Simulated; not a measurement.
# CH₃NSn: single points with varied inputs

How do the results and run time of CH₃NSn respond when the settings are drawn wide?

The runs use an electronic-structure code, Gaussian basis; the settings change from run to run.

### 1 The relaxed structure

An earlier PBE0-D4 in a triple-zeta def2 set relaxation fixed the geometry. Sn takes a core potential in def2 sets; no spin-orbit term is included.

6 atoms, charge 0, spin multiplicity 1.

Atoms are counted from 1 here; the program's logs count them from 0.

Bond lengths: C1–N2 1.152 Å, C1–H4 1.071 Å, Sn3–H5 1.762 Å, Sn3–H6 1.762 Å. Angles: N2–C1–H4 175.2°, H5–Sn3–H6 93.2°.

### 2 LC-wPBE/x2c-TZVPPall

This run has high accuracy.

Contents of in.yaml:

```yaml
crystal:
  periodic: [false, false, false]
  atoms:
    - {symbol: C, position_ang: [-0.129076, -1.564608, 0.090631]}
    - {symbol: N, position_ang: [-1.054896, -0.896813, -0.065707]}
    - {symbol: Sn, position_ang: [0.866499, 1.136157, 0.007666]}
    - {symbol: H, position_ang: [0.675597, -2.256356, 0.234715]}
    - {symbol: H, position_ang: [-0.011062, 1.665761, -1.424956]}
    - {symbol: H, position_ang: [-0.304960, 1.851958, 1.111450]}
basis:
  gaussian: {orbitals: x2c-TZVPPall}
hamiltonian: {xc: {name: LC-wPBE}}
accuracy: high
output: {forces: true}
```

The run is started by

```bash
$ dft run in.yaml --threads 2 --pin off --events-out ev --progress --plain --max-ram 4352MiB
```

Output:

```text
Functional definition: LC-wPBE
  name "LC-wPBE"
  cite "Vydrov & Scuseria, J. Chem. Phys. 125, 234109 (2006) doi:10.1063/1.2409292"
  cite "Heyd & Scuseria, J. Chem. Phys. 120, 7274 (2004) doi:10.1063/1.1668634"
  cite "Ernzerhof & Perdew, J. Chem. Phys. 109, 3313 (1998) doi:10.1063/1.476928"
  cite "Perdew, Burke & Ernzerhof, Phys. Rev. Lett. 77, 3865 (1996) doi:10.1103/PhysRevLett.77.3865"
  parent pbe
  parameter omega = 0.4/bohr
  exchange = pbe_x_sr(omega) + exact_x_lr(omega)
  correlation = pbe_c
2860 factors; integrals over basis functions are off by at most 6.7e-9 eV
617 factors; integrals over basis functions are off by at most 2.1e-9 eV
mean field evaluation 1: about -170633.7405 eV, gradient 3.7e1 eV
mean field evaluation 2: about -170632.5317 eV, gradient 4.7e1 eV
mean field evaluation 4: about -170636.7230 eV, gradient 1.6e0 eV
mean field evaluation 8: about -170636.7270 eV, gradient 1.4e-1 eV
mean field evaluation 16: about -170636.7272 eV, gradient 3.2e-4 eV
mean field -170636.72717842 eV, -6270.7840620790 hartree, gradient 4.9e-8 eV, S^2 0.000000; 0 other end points of the search recorded, 0 dependent functions left out
the calculation of the forces begins
reference -170636.72717842 eV, -6270.7840620790 hartree; 33, 33 occupied and 131, 131 virtual orbitals, 2860 factors
Total energy: -170636.72717842 eV, -6270.7840620790 hartree
Relativity: scalar
Atom 0 at    -0.129076    -1.564608     0.090631 Å, force    -0.770248     0.346827    -0.114652 eV/Å
Atom 1 at    -1.054896    -0.896813    -0.065707 Å, force     0.750605    -0.433199     0.118761 eV/Å
Atom 2 at     0.866499     1.136157     0.007666 Å, force    -0.302460     0.215060    -0.050769 eV/Å
Atom 3 at     0.675597    -2.256356     0.234715 Å, force     0.027184     0.032192     0.000740 eV/Å
Atom 4 at    -0.011062     1.665761    -1.424956 Å, force     0.129443    -0.069033     0.178225 eV/Å
Atom 5 at    -0.304960     1.851958     1.111450 Å, force     0.165477    -0.091847    -0.132305 eV/Å
Dipole moment:     0.402579    -0.622372     0.092361 e Å
```

Run time: 15 s. Hardware: 2 threads of Arm Neoverse V1, shared host; peak memory 0.73 GiB.

Largest force 0.875 eV/Å, dipole 3.59 D.

### 3 LC-wPBE/ANO-RCC-VTZP

Options: charge +1, multiplicity 2, relativity set to scalar.

in.yaml: that of step 2 with these lines changed.

```diff
@@ -10,5 +10,6 @@
 basis:
-  gaussian: {orbitals: x2c-TZVPPall}
-hamiltonian: {xc: {name: LC-wPBE}}
-accuracy: high
+  gaussian: {orbitals: ANO-RCC-VTZP}
+total_charge: 1
+magnetization: {spin_polarized: true, initial_magnetization: 1}
+hamiltonian: {xc: {name: LC-wPBE}, pseudopotentials: {relativity: scalar}}
 output: {forces: true}
```

The command is unchanged.

Output:

```text
Functional definition: LC-wPBE
  name "LC-wPBE"
  cite "Vydrov & Scuseria, J. Chem. Phys. 125, 234109 (2006) doi:10.1063/1.2409292"
  cite "Heyd & Scuseria, J. Chem. Phys. 120, 7274 (2004) doi:10.1063/1.1668634"
  cite "Ernzerhof & Perdew, J. Chem. Phys. 109, 3313 (1998) doi:10.1063/1.476928"
  cite "Perdew, Burke & Ernzerhof, Phys. Rev. Lett. 77, 3865 (1996) doi:10.1103/PhysRevLett.77.3865"
  parent pbe
  parameter omega = 0.4/bohr
  exchange = pbe_x_sr(omega) + exact_x_lr(omega)
  correlation = pbe_c
1255 factors; their error is unknown
367 factors; integrals over basis functions are off by at most 6.8e-5 eV
mean field evaluation 1: about -170612.7614 eV, gradient 5.0e1 eV
mean field evaluation 2: about -170586.9655 eV, gradient 7.9e1 eV
mean field evaluation 4: about -170624.7487 eV, gradient 4.8e0 eV
mean field evaluation 8: about -170624.9374 eV, gradient 2.7e-1 eV
mean field evaluation 16: about -170624.9111 eV, gradient 2.8e-3 eV
mean field -170624.91112028 eV, -6270.3498299517 hartree, gradient 1.3e-5 eV, S^2 0.759641; 0 other end points of the search recorded, 0 dependent functions left out
the calculation of the forces begins
reference -170624.91112037 eV, -6270.3498299551 hartree; 33, 32 occupied and 137, 138 virtual orbitals, 1255 factors
Total energy: -170624.91112037 eV, -6270.3498299551 hartree
Relativity: scalar
Atom 0 at    -0.129076    -1.564608     0.090631 Å, force    -0.683744     0.108021    -0.087091 eV/Å
Atom 1 at    -1.054896    -0.896813    -0.065707 Å, force     1.121289     0.197223     0.115414 eV/Å
Atom 2 at     0.866499     1.136157     0.007666 Å, force    -2.359003     0.779592    -0.330509 eV/Å
Atom 3 at     0.675597    -2.256356     0.234715 Å, force     0.084341    -0.239927     0.027354 eV/Å
Atom 4 at    -0.011062     1.665761    -1.424956 Å, force     0.930735    -0.430178     0.032106 eV/Å
Atom 5 at    -0.304960     1.851958     1.111450 Å, force     0.906382    -0.414732     0.242725 eV/Å
Dipole moment:     0.568139    -0.373367     0.093265 e Å
```

Wall time 16 s (2 threads of Arm Neoverse V1, shared host); peak memory 0.46 GiB.

Largest force 2.506 eV/Å, ⟨S²⟩ 0.760.

### 4 wB97/STO-3G

Set apart from the defaults: a grid of angular degree 23, high accuracy.

in.yaml: that of step 3 with these lines changed.

```diff
@@ -10,6 +10,4 @@
 basis:
-  gaussian: {orbitals: ANO-RCC-VTZP}
-total_charge: 1
-magnetization: {spin_polarized: true, initial_magnetization: 1}
-hamiltonian: {xc: {name: LC-wPBE}, pseudopotentials: {relativity: scalar}}
-output: {forces: true}
+  gaussian: {orbitals: STO-3G, final_grid: {core_spheres: 8, valence_spheres: 7, degree: 23}}
+hamiltonian: {xc: {name: wB97}}
+accuracy: high
```

Same command.

Output:

```text
Functional definition: wB97
  name "wB97"
  cite "Chai & Head-Gordon, J. Chem. Phys. 128, 084106 (2008) doi:10.1063/1.2834918"
  cite "Becke, J. Chem. Phys. 107, 8554 (1997) doi:10.1063/1.475007"
  parameter omega = 0.4/bohr
  parameter cx1 = 1.13116
  parameter cx2 = -2.74915
  parameter cx3 = 12.0900
  parameter cx4 = -5.71642
  parameter css1 = -2.55352
  parameter css2 = 11.8926
  parameter css3 = -26.9452
  parameter css4 = 17.0927
  parameter cos1 = 3.99051
  parameter cos2 = -17.0066
  parameter cos3 = 1.07292
  parameter cos4 = 8.88211
  # The coefficients of nought are those of the uniform gas.
  exchange = spin_sum(e_x_unif_sr(omega)*poly(b97_u_x, 1, cx1, cx2, cx3, cx4)) + exact_x_lr(omega)
  correlation = spin_sum(e_c_pw_same_spin*poly(b97_u_same, 1, css1, css2, css3, css4))
      + integral(e_c_pw_opposite_spin*poly(b97_u_opposite, 1, cos1, cos2, cos3, cos4))
744 factors; integrals over basis functions are off by at most 4.9e-9 eV
236 factors; integrals over basis functions are off by at most 1.2e-9 eV
mean field evaluation 1: about -164871.5663 eV, gradient 2.9e1 eV
mean field evaluation 2: about -164870.6520 eV, gradient 3.9e1 eV
mean field evaluation 4: about -164874.1741 eV, gradient 2.9e-1 eV
mean field evaluation 8: about -164874.0779 eV, gradient 5.1e-3 eV
mean field evaluation 16: about -164874.0779 eV, gradient 6.5e-7 eV
mean field -164874.07790762 eV, -6059.0106074412 hartree, gradient 7.9e-8 eV, S^2 0.000000; 0 other end points of the search recorded, 0 dependent functions left out
reference -164874.07790689 eV, -6059.0106074145 hartree; 33, 33 occupied and 7, 7 virtual orbitals, 744 factors
Total energy: -164874.07790689 eV, -6059.0106074145 hartree
```

Run time: 0.8 s. Hardware: 2 threads of Arm Neoverse V1, shared host.

### 5 PBE-QIDH/STO-3G

Set apart from the defaults: unrestricted orbitals, high accuracy.

in.yaml: that of step 4 with these lines changed.

```diff
@@ -10,4 +10,6 @@
 basis:
-  gaussian: {orbitals: STO-3G, final_grid: {core_spheres: 8, valence_spheres: 7, degree: 23}}
-hamiltonian: {xc: {name: wB97}}
+  gaussian: {orbitals: STO-3G}
+magnetization: {spin_polarized: true, initial_magnetization: 0}
+hamiltonian: {xc: {name: PBE-QIDH}}
 accuracy: high
+output: {forces: true}
```

Same command.

Output:

```text
Functional definition: PBE-QIDH
  name "PBE-QIDH"
  cite "Brémond, Sancho-García, Pérez-Jiménez & Adamo, J. Chem. Phys. 141, 031101 (2014) doi:10.1063/1.4890314"
  cite "Perdew, Burke & Ernzerhof, Phys. Rev. Lett. 77, 3865 (1996) doi:10.1103/PhysRevLett.77.3865"
  parameter a = 3^(-1/3)
  parameter c = 1/3
  exchange = (1 - a)*pbe_x + a*exact_x
  correlation = (1 - c)*pbe_c + c*(mp2_os + mp2_ss)
744 factors; integrals over basis functions are off by at most 4.9e-9 eV
mean field evaluation 1: about -164838.8955 eV, gradient 1.9e1 eV
mean field evaluation 2: about -164838.8873 eV, gradient 1.9e1 eV
mean field evaluation 4: about -164841.1261 eV, gradient 8.6e-1 eV
mean field evaluation 8: about -164841.1353 eV, gradient 1.4e-2 eV
mean field evaluation 16: about -164841.1353 eV, gradient 4.2e-7 eV
mean field -164841.13533884 eV, -6057.7999903677 hartree, gradient 6.8e-8 eV, S^2 0.000000; 2 other end points of the search recorded, 0 dependent functions left out
20 core orbitals not correlated: weight in the atoms' cores, before any rotation towards them, 1.000 or more for the frozen orbitals, at most 0.000 for the correlated occupied ones
reference -164841.13533946 eV, -6057.7999903905 hartree; 13, 13 occupied and 7, 7 virtual orbitals, 744 factors
second order -5.87009841 eV of doubles, -0.00000000 eV of singles
the calculation of the forces begins
Total energy: -164843.09203893 eV, -6057.8718977697 hartree
Atom 0 at    -0.129076    -1.564608     0.090631 Å, force     4.719272    -3.264928     0.786790 eV/Å
Atom 1 at    -1.054896    -0.896813    -0.065707 Å, force    -5.124499     3.840587    -0.875991 eV/Å
Atom 2 at     0.866499     1.136157     0.007666 Å, force    -1.701430     0.938652    -0.265978 eV/Å
Atom 3 at     0.675597    -2.256356     0.234715 Å, force     0.476791    -0.423353     0.086307 eV/Å
Atom 4 at    -0.011062     1.665761    -1.424956 Å, force     0.687028    -0.464454     1.238045 eV/Å
Atom 5 at    -0.304960     1.851958     1.111450 Å, force     0.942837    -0.626504    -0.969172 eV/Å
Dipole moment:     0.198716    -0.490698     0.059070 e Å
```

Run time: 7.5 s. Hardware: 2 threads of Arm Neoverse V1, shared host.

Largest force 6.464 eV/Å, dipole 2.56 D, ⟨S²⟩ 0.000.

### 6 B3LYP/def2-SVP

Set apart from the defaults: relativity set to none.

in.yaml: that of step 5 with these lines changed.

```diff
@@ -10,6 +10,4 @@
 basis:
-  gaussian: {orbitals: STO-3G}
-magnetization: {spin_polarized: true, initial_magnetization: 0}
-hamiltonian: {xc: {name: PBE-QIDH}}
-accuracy: high
+  gaussian: {orbitals: def2-SVP}
+hamiltonian: {xc: {name: B3LYP}, pseudopotentials: {relativity: none}}
 output: {forces: true}
```

The command is unchanged.

Output:

```text
Functional definition: B3LYP
  name "B3LYP"
  cite "Stephens, Devlin, Chabalowski & Frisch, J. Phys. Chem. 98, 11623 (1994) doi:10.1021/j100096a001"
  cite "Becke, Phys. Rev. A 38, 3098 (1988) doi:10.1103/PhysRevA.38.3098"
  cite "Lee, Yang & Parr, Phys. Rev. B 37, 785 (1988) doi:10.1103/PhysRevB.37.785"
  cite "Vosko, Wilk & Nusair, Can. J. Phys. 58, 1200 (1980) doi:10.1139/p80-159"
  parameter a0 = 0.2
  parameter ax = 0.72
  parameter ac = 0.81
  exchange = (1 - a0 - ax)*slater_x + ax*b88_x + a0*exact_x
  correlation = (1 - ac)*vwn_rpa_c + ac*lyp_c
783 factors; integrals over basis functions are off by at most 1.2e-3 eV
mean field evaluation 1: about -8401.7975 eV, gradient 3.6e1 eV
mean field evaluation 2: about -8394.3476 eV, gradient 6.6e1 eV
mean field evaluation 4: about -8405.0674 eV, gradient 1.9e0 eV
mean field evaluation 8: about -8405.1850 eV, gradient 2.1e-1 eV
mean field evaluation 16: about -8405.1852 eV, gradient 1.2e-5 eV
mean field -8405.18515733 eV, -308.8848572929 hartree, gradient 1.2e-5 eV, S^2 0.000000; 0 other end points of the search recorded, 0 dependent functions left out
the calculation of the forces begins
reference -8405.18538172 eV, -308.8848655389 hartree; 19, 19 occupied and 50, 50 virtual orbitals, 783 factors
Total energy: -8405.18538172 eV, -308.8848655389 hartree
Atom 0 at    -0.129076    -1.564608     0.090631 Å, force     0.548728    -0.478446     0.098798 eV/Å
Atom 1 at    -1.054896    -0.896813    -0.065707 Å, force    -0.908852     0.590631    -0.148744 eV/Å
Atom 2 at     0.866499     1.136157     0.007666 Å, force     0.297183     0.003416     0.034248 eV/Å
Atom 3 at     0.675597    -2.256356     0.234715 Å, force     0.294715    -0.285974     0.055124 eV/Å
Atom 4 at    -0.011062     1.665761    -1.424956 Å, force    -0.100195     0.075236    -0.155382 eV/Å
Atom 5 at    -0.304960     1.851958     1.111450 Å, force    -0.131579     0.095137     0.115956 eV/Å
Dipole moment:     0.396540    -0.601667     0.090140 e Å
```

It took 1.2 s on 2 threads of Arm Neoverse V1, shared host.

Largest force 1.094 eV/Å, dipole 3.49 D.

(Part 1 of 2 ends here.)
